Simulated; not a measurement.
# The Zr-In system: small convex hull

Aim: a small convex hull, for the Zr-In system, run from a script.

All numbers are computed with an electronic-structure code through its Python package. Level of theory: DFT LDA, plane waves, PAW.

## 1. Starting point

ZrIn R-3m: The structure is trigonal, space group R-3m (No. 166). The conventional cell has a = 3.237 Å, b = 3.237 Å, c = 15.365 Å, α = 90.00°, β = 90.00°, γ = 120.00°. Around Zr (site symmetry -3m) lie 6 In at 3.17 Å and 6 Zr at 3.24 Å. In (site symmetry -3m) is surrounded by 6 Zr at 3.17 Å and 6 In at 3.24 Å.

ZrIn P4/mmm: The structure is tetragonal, space group P4/mmm (No. 123). Conventional cell: a = 3.141 Å, b = 3.141 Å, c = 4.454 Å, α = 90.00°, β = 90.00°, γ = 90.00°. Zr (site symmetry 4/mmm) has 4 Zr at 3.14 Å and 8 In at 3.15 Å as nearest neighbours. Around In (site symmetry 4/mmm) lie 4 In at 3.14 Å and 8 Zr at 3.15 Å.

Zr P6_3/mmc: The structure is hexagonal, space group P6_3/mmc (No. 194). Conventional cell: a = 3.232 Å, b = 3.232 Å, c = 5.147 Å, α = 90.00°, β = 90.00°, γ = 120.00°. Around Zr (site symmetry -6m2) lie 12 Zr at 3.18 to 3.23 Å.

In I4/mmm: The structure is tetragonal, space group I4/mmm (No. 139). Conventional cell: a = 3.251 Å, b = 3.251 Å, c = 4.947 Å, α = 90.00°, β = 90.00°, γ = 90.00°. Around In (site symmetry 4/mmm) lie 12 In at 3.25 to 3.38 Å.

No structure file is read: the coordinates are typed or built in the script.

## 2. The script

File hull_zrin.py:

```python
from collections import Counter

import dft as az
import matplotlib.pyplot as plt
from pymatgen.analysis.phase_diagram import PDEntry, PhaseDiagram
from pymatgen.core import Composition
from tabulate import tabulate

PHASES = {
    "ZrIn R-3m": (
        [(1.61830007, 0.93432598, 5.12158261), (-1.61830007, 0.93432598, 5.12158261), (0.0, -1.86865196, 5.12158261)],
        [
            ("Zr", (0.5, 0.5, 0.5)),
            ("In", (0.0, 0.0, 0.0)),
        ],
    ),
    "ZrIn P4/mmm": (
        [(3.14064916, 0.0, 0.0), (0.0, 3.14064916, 0.0), (0.0, 0.0, 4.45410072)],
        [
            ("Zr", (0.0, 0.0, 0.0)),
            ("In", (0.5, 0.5, 0.5)),
        ],
    ),
    "Zr": (
        [(3.232, 0.0, 0.0), (-1.616, 2.7989941, 0.0), (0.0, 0.0, 5.147)],
        [
            ("Zr", (1 / 3, 2 / 3, 0.25)),
            ("Zr", (2 / 3, 1 / 3, 0.75)),
        ],
    ),
    "In": (
        [(-1.62547, 1.62547, 2.4737), (1.62547, -1.62547, 2.4737), (1.62547, 1.62547, -2.4737)],
        [
            ("In", (0.0, 0.0, 0.0)),
        ],
    ),
}


def build(vectors, sites):
    crystal = az.Crystal(lattice=az.Lattice.of(vectors))
    for symbol, position in sites:
        crystal = crystal.atom(symbol, position)
    return crystal


def solve(name, crystal):
    calc = (
        crystal.calculation()
        .functional("LDA")
        .basis(380)
        .scf(tolerance=1e-07)
        .kpoints(spacing=0.26)
        .occupations("cold", width=0.1)
    )
    calc = calc.relax(force_tolerance=0.02, cell=True)
    return calc.run(threads=1, backend="cpu")


def counts(outcome):
    return Counter(site.symbol for site in outcome.lattice.sites)

phases = {name: build(*cell) for name, cell in PHASES.items()}

done = {name: solve(name, crystal) for name, crystal in phases.items()}

entries = [PDEntry(Composition(dict(counts(o))), o.report["energy_sigma0_ev"], name=name) for name, o in done.items()]
diagram = PhaseDiagram(entries)
rows = [(e.name, e.composition.get_atomic_fraction("In"), diagram.get_form_energy_per_atom(e), diagram.get_e_above_hull(e)) for e in entries]
rows.sort(key=lambda row: row[1])
print(tabulate(rows, headers=["phase", "x(In)", "E_form (eV/atom)", "above hull (eV/atom)"], floatfmt=".4f", tablefmt="rst"))
print("on the hull of these phases:", ", ".join(row[0] for row in rows if row[3] < 1e-6))
stable = [row for row in rows if row[3] < 1e-6]
plt.figure(figsize=(4.5, 3.2))
plt.plot([row[1] for row in stable], [row[2] for row in stable], "k-o")
plt.plot([row[1] for row in rows], [row[2] for row in rows], "r.")
plt.xlabel("fraction of In")
plt.ylabel("formation energy (eV/atom)")
plt.tight_layout()
plt.savefig("hull.png", dpi=100)
```

## 3. Running it

Launch:

```sh
python hull_zrin.py
```

What it wrote:

```text
DeckWarning: basis.ecutwfc = 380 eV is below the records' recommended 420 eV, and the density's cutoff is lower with it unless basis.ecutrho_ratio is high enough to keep the records' density cutoff: compare with a run at a higher cutoff
DeckWarning: relax.cell: scf.convergence.dr2_threshold = 1e-7 eV (the SCF's general default) is looser than the 2e-10 eV advised for a relaxation that steers and ends on the stress (1e-10 eV for each atom of the cell: 2). What an SCF threshold leaves in a [...]
DeckWarning: relax.cell: scf.convergence.dr2_threshold = 1e-7 eV (the SCF's general default) is looser than the 1e-10 eV advised for a relaxation that steers and ends on the stress (1e-10 eV for each atom of the cell: 1). What an SCF threshold leaves in a [...]
===========  =======  ==================  ======================
phase          x(In)    E_form (eV/atom)    above hull (eV/atom)
===========  =======  ==================  ======================
Zr            0.0000              0.0000                  0.0000
ZrIn R-3m     0.5000             -0.2419                  0.1791
ZrIn P4/mmm   0.5000             -0.4210                  0.0000
In            1.0000              0.0000                  0.0000
===========  =======  ==================  ======================
on the hull of these phases: Zr, ZrIn P4/mmm, In
```

(Warnings from the package without file and line, shortened.)

Wall time 51 s (1 thread of Arm Neoverse V1, shared host); peak memory 0.52 GiB.

## 4. What each run gave

The 4 runs, in the order started:

```tsv
run	system	space group at the end	energy (eV/atom)	from the elements (meV/atom)	final volume (Å³/atom)	pressure (GPa)	SCF cycles in all	CPU time (s)
1	ZrIn (2 atoms)	R-3m	-4767.5547	-241.9	21.46	0.00	29	16
2	ZrIn (2 atoms)	P4/mmm	-4767.7338	-421.0	20.62	0.03	32	12
3	Zr (2 atoms)	P6_3/mmc	-4077.4645	0.0	21.81	0.00	22	6.6
4	In (1 atom)	I4/mmm	-5457.1610	0.0	24.58	-0.01	28	13
```

Energies are extrapolated to zero smearing width, as in the script. Totals carry meaning only in balanced differences at one level of theory.

## 5. The relaxation of run 1, step by step

Step by step:

```csv
step,energy from step 1 (eV/cell),largest force component (eV/Å),pressure (GPa),volume (Å³)
1,0.0000,0.0000,-6.82,46.46
2,-0.0228,0.0000,7.46,40.30
3,-0.0803,0.0000,-0.82,43.28
4,-0.0812,0.0000,-0.08,42.96
5,-0.0812,0.0000,0.00,42.93
6,-0.0805,0.0000,0.00,42.93
```

Step 1 is the start. Step 6 repeats the geometry before it on a plane-wave basis chosen anew for that cell, so its energy need not be comparable with the rows above. The cutoff lies under the recommended one, as the log warns, so the cell and pressures carry a basis error.

Lengths and angles in the start's conventional setting:

|  | before | after | change |
| --- | --- | --- | --- |
| a (Å) | 3.237 | 3.149 | -2.7 % |
| b (Å) | 3.237 | 3.149 | -2.7 % |
| c (Å) | 15.365 | 14.992 | -2.4 % |
| volume (Å³/atom) | 23.23 | 21.46 | -7.6 % |
| shortest distance (Å) | 3.170 | 3.090 | -2.5 % |
| space group (0.01 Å) | R-3m | R-3m | same |

The run keeps the 12 symmetry operations of the start, so it could not have lowered the symmetry.

## 6. How the relaxation of run 4 went

Step by step:

```
step  E - E(step 1) (eV/cell)  largest force component (eV/Å)  pressure (GPa)  volume (Å³)
   1                   0.0000                          0.0000           -2.53        26.14
   2                  -0.0130                          0.0000           -0.25        24.73
   3                  -0.0132                          0.0000            0.03        24.58
   4                  -0.0133                          0.0000            0.04        24.57
   5                  -0.0138                          0.0000            0.02        24.56
   6                  -0.0142                          0.0000            0.04        24.56
   7                  -0.0143                          0.0000           -0.01        24.58
   8                  -0.0141                          0.0000           -0.01        24.58
```

Step 1 is the start. Step 8 repeats the geometry before it on a plane-wave basis chosen anew for that cell, so its energy need not be comparable with the rows above. The cutoff lies under the recommended one, as the log warns, so the cell and pressures carry a basis error.

Lengths and angles in the start's conventional setting:

|  | before | after | change |
| --- | --- | --- | --- |
| a (Å) | 3.251 | 3.215 | -1.1 % |
| b (Å) | 3.251 | 3.215 | -1.1 % |
| c (Å) | 4.947 | 4.755 | -3.9 % |
| volume (Å³/atom) | 26.14 | 24.58 | -6.0 % |
| shortest distance (Å) | 3.251 | 3.215 | -1.1 % |
| space group (0.01 Å) | I4/mmm | I4/mmm | same |

The run keeps the 16 symmetry operations of the start, so it could not have lowered the symmetry.

## 7. Results

| quantity | value |
| --- | --- |
| on the hull of these phases | Zr, ZrIn P4/mmm, In |
| runs compared | 4 |
| energy of ZrIn (run 1) from the elements | -242 meV/atom |
| energy of ZrIn (run 2) from the elements | -421 meV/atom |

Among these few phases the hull runs through Zr, ZrIn P4/mmm, In; other phases, not tried, may lie lower. ZrIn lies 421 meV/atom below its elements, the most of the cells tried. In run 1, the volume shrank by 7.6 % over 4 moves, and the space group stayed R-3m. In run 4, over 6 moves the cell shrank by 6.0 % in volume, and the space group stayed I4/mmm. Reading the output:
- The cutoff lies under the one recommended for these potentials.
- For the metals among these cells the mesh is coarse, so their volumes and pressures are rough.
- Differences under about 40 meV an atom lie within the error of mesh and functional, so such verdicts may flip; only the cells listed enter the hull. Whether this is the phase that is stable at ambient conditions was not tested.
